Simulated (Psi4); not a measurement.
**TPSSh/6-31G(d) (spherical functions) run of C2H5Br (bromoethane)**

What is the vertical singlet–triplet gap of C2H5Br (bromoethane) at TPSSh/6-31G* (spherical functions)? 

The calculation is run with Psi4 1.11.

**The experiment to reproduce.**

NIST CCCBDB quotes, for the gas: dipole moment 2.03 D.

How close the calculation comes is told below.

### Step 1. The molecule

C2H5Br has 8 atoms, charge 0, and is taken as a singlet. As SMILES, `CCBr`. The shape is that of a PBE0-D4/def2-TZVP optimisation.

Bond lengths: C1–C2 1.506 Å, C2–Br3 1.950 Å, C1–H4 1.095 Å, C1–H5 1.091 Å, C1–H6 1.091 Å, C2–H7 1.088 Å, C2–H8 1.088 Å. Some angles: C1–C2–Br3 111.6°, C1–C2–H7 112.5°, C1–C2–H8 112.5°, Br3–C2–H7 105.3°, Br3–C2–H8 105.3°, C2–C1–H4 109.4°, C2–C1–H5 111.3°, C2–C1–H6 111.3°, H7–C2–H8 109.2°, H4–C1–H5 108.3°.

### Step 2. A single-point energy at TPSSh/6-31G(d) (spherical functions)

input.inp reads:

```
memory 1.6 GB

molecule m {
  0 1
  C     -0.429100     0.590100    -0.328800
  C      0.243000    -0.639200     0.222500
  Br     1.994500    -0.223400     0.972400
  H     -1.406200     0.316400    -0.739300
  H      0.162900     1.040400    -1.126700
  H     -0.582800     1.339300     0.449000
  H      0.428800    -1.390300    -0.542500
  H     -0.318900    -1.090600     1.037600
  symmetry c1
  no_reorient
  no_com
}

set {
  basis                6-31G*
  puream               true
  e_convergence        1e-09
  d_convergence        1e-08
  scf_type             pk
  dft_radial_points    99
  dft_spherical_points 590
}

energy("tpssh")
print_variables()
```

Command:

```bash
$ psi4 -i input.inp -o input.out -n 1
```

input.out:

```text
[...]
  Running in c1 symmetry.
[...]
  Nuclear repulsion =  164.590838582925386
[...]
  Multiplicity = 1
[...]
  Nalpha       = 26
  Nbeta        = 26
[...]
    Number of basis functions: 70
[...]
   @RKS iter   1: -2652.55638849170055   -1.39185e+00   2.21495e-02 ADIIS/DIIS
[...]
   @RKS iter  11: -2652.99793921811397   -2.72848e-12   4.30379e-09 DIIS
[...]
    Orbital Energies [Eh]
    ---------------------
    Doubly Occupied:
       1A   -482.499921     2A    -62.260806     3A    -56.050783
       4A    -56.046888     5A    -56.046869     6A    -10.177124
       7A    -10.126603     8A     -8.612178     9A     -6.434417
      10A     -6.421118    11A     -6.421020    12A     -2.537567
      13A     -2.534020    14A     -2.533940    15A     -2.523680
      16A     -2.523679    17A     -0.800079    18A     -0.709931
      19A     -0.602875    20A     -0.459830    21A     -0.429961
      22A     -0.389690    23A     -0.361080    24A     -0.340963
      25A     -0.260557    26A     -0.259613
[...]
  @RKS Final Energy: -2652.99793921811397
   => Energetics <=
    Nuclear Repulsion Energy =            164.5908385829253859
    One-Electron Energy =               -4014.8312051139141658
    Two-Electron Energy =                1291.0389848955542220
    DFT Exchange-Correlation Energy =     -93.7965575826790712
    Empirical Dispersion Energy =           0.0000000000000000
    VV10 Nonlocal Energy =                  0.0000000000000000
    Total Energy =                      -2652.9979392181139701
[...]
 Multipole Moments:
 ------------------------------------------------------------------------------------
     Multipole            Electronic (a.u.)      Nuclear  (a.u.)        Total (a.u.)
 ------------------------------------------------------------------------------------
 L = 1.  Multiply by 2.5417464519 to convert [e a0] to [Debye]
 Dipole X            :       -127.3784337          126.5638403           -0.8145934
 Dipole Y            :         14.8091661          -14.9258128           -0.1166468
 Dipole Z            :        -61.7308795           61.3675331           -0.3633464
 Magnitude           :                                                    0.8995496
[...]
```

It took 26 s on 1 thread of AMD EPYC 9R14 (Zen 4), shared host; peak memory 1.1 GiB.

### Step 3. The triplet: energy and gradient at UTPSSh/6-31G(d) (spherical functions)

calc.inp reads:

```
memory 1600 mb

molecule m {
  0 3
  C     -0.429100     0.590100    -0.328800
  C      0.243000    -0.639200     0.222500
  Br     1.994500    -0.223400     0.972400
  H     -1.406200     0.316400    -0.739300
  H      0.162900     1.040400    -1.126700
  H     -0.582800     1.339300     0.449000
  H      0.428800    -1.390300    -0.542500
  H     -0.318900    -1.090600     1.037600
  units angstrom
  symmetry c1
}

set {
  reference uks
  puream true
  e_convergence 1e-09
  d_convergence 1e-08
  scf_type pk
  dft_radial_points 99
  dft_spherical_points 590
  maxiter 200
}

result, w = gradient('tpssh/6-31G*', return_wfn=True)
print_variables()
```

Command:

```bash
$ psi4 -i calc.inp -o calc.out -n 1
```

calc.out:

```text
[...]
  Running in c1 symmetry.
[...]
  Nuclear repulsion =  164.590838582925386
[...]
  Multiplicity = 3
[...]
  Nalpha       = 27
  Nbeta        = 25
[...]
    Number of basis functions: 70
[...]
   @UKS iter   1: -2652.27696377321263   -1.11243e+00   2.24796e-02 DIIS/ADIIS
[...]
   @UKS iter  18: -2652.78288486860356   -1.42336e-10   7.77801e-09 DIIS
[...]
   @S^2 Observed:                2.004139495E+00
[...]
    Orbital Energies [Eh]
    ---------------------
    Alpha Occupied:
       1A   -482.553639     2A    -62.312176     3A    -56.104171
       4A    -56.099555     5A    -56.097321     6A    -10.106818
       7A    -10.103173     8A     -8.665442     9A     -6.490336
      10A     -6.476790    11A     -6.470023    12A     -2.593453
      13A     -2.590916    14A     -2.585915    15A     -2.575804
      16A     -2.575655    17A     -0.821256    18A     -0.718367
      19A     -0.595214    20A     -0.449417    21A     -0.424814
      22A     -0.374633    23A     -0.362582    24A     -0.343100
      25A     -0.325313    26A     -0.295516    27A     -0.059000
    Alpha Virtual:
[...]
  @UKS Final Energy: -2652.78288486860356
   => Energetics <=
    Nuclear Repulsion Energy =            164.5908385829253859
    One-Electron Energy =               -4013.4359048616070140
    Two-Electron Energy =                1289.8776697831044658
    DFT Exchange-Correlation Energy =     -93.8154883730264544
    Empirical Dispersion Energy =           0.0000000000000000
    VV10 Nonlocal Energy =                  0.0000000000000000
    Total Energy =                      -2652.7828848686035599
[...]
 Multipole Moments:
 ------------------------------------------------------------------------------------
     Multipole            Electronic (a.u.)      Nuclear  (a.u.)        Total (a.u.)
 ------------------------------------------------------------------------------------
 L = 1.  Multiply by 2.5417464519 to convert [e a0] to [Debye]
 Dipole X            :         12.7513009          -13.1011486           -0.3498477
 Dipole Y            :         -1.5808818            1.4606994           -0.1201824
 Dipole Z            :          6.3338397           -6.4766442           -0.1428044
 Magnitude           :                                                    0.3965228
[...]
  -Total Gradient:
     Atom            X                  Y                   Z
    ------   -----------------  -----------------  -----------------
       1        0.008963590987     0.007601500564     0.002794808946
       2        0.100512824780     0.007831288334     0.046061167703
       3       -0.115807669387    -0.024338937027    -0.050176354388
       4        0.003897514953    -0.006003119548     0.002982105885
       5       -0.002272153289    -0.002551198962     0.003204836986
       6        0.000581134402    -0.003691634900    -0.002815408413
       7       -0.000341647981     0.011540003864     0.004050163111
       8        0.004469153099     0.009611592903    -0.006099924201
[...]
```

It took 71 s on 1 thread of AMD EPYC 9R14 (Zen 4), shared host; peak memory 1.1 GiB.

### Step 4. Results

Level: TPSSh/6-31G* (spherical functions).

| quantity | value |
| --- | --- |
| singlet: total energy | -2652.99794 Eh |
| singlet: dipole moment | 2.29 D |
| singlet: HOMO energy | -7.06 eV |
| singlet: LUMO energy | -0.13 eV |
| singlet: HOMO–LUMO gap | 6.94 eV |
| triplet: total energy | -2652.78288 Eh |
| triplet: dipole moment | 1.01 D |
| triplet: HOMO energy (highest over α and β) | -1.61 eV |
| triplet: ⟨S²⟩ | 2.004 |
| triplet: largest force on an atom | 6.610 eV/Å |
| vertical energy of the triplet above the singlet | 5.852 eV |

**Reading.** At this shape the triplet lies 5.85 eV (565 kJ/mol) above the singlet. At TPSSh/6-31G*: The measured dipole moment is 2.03 D (NIST CCCBDB); the computed value is 0.26 D (13 %) too high.
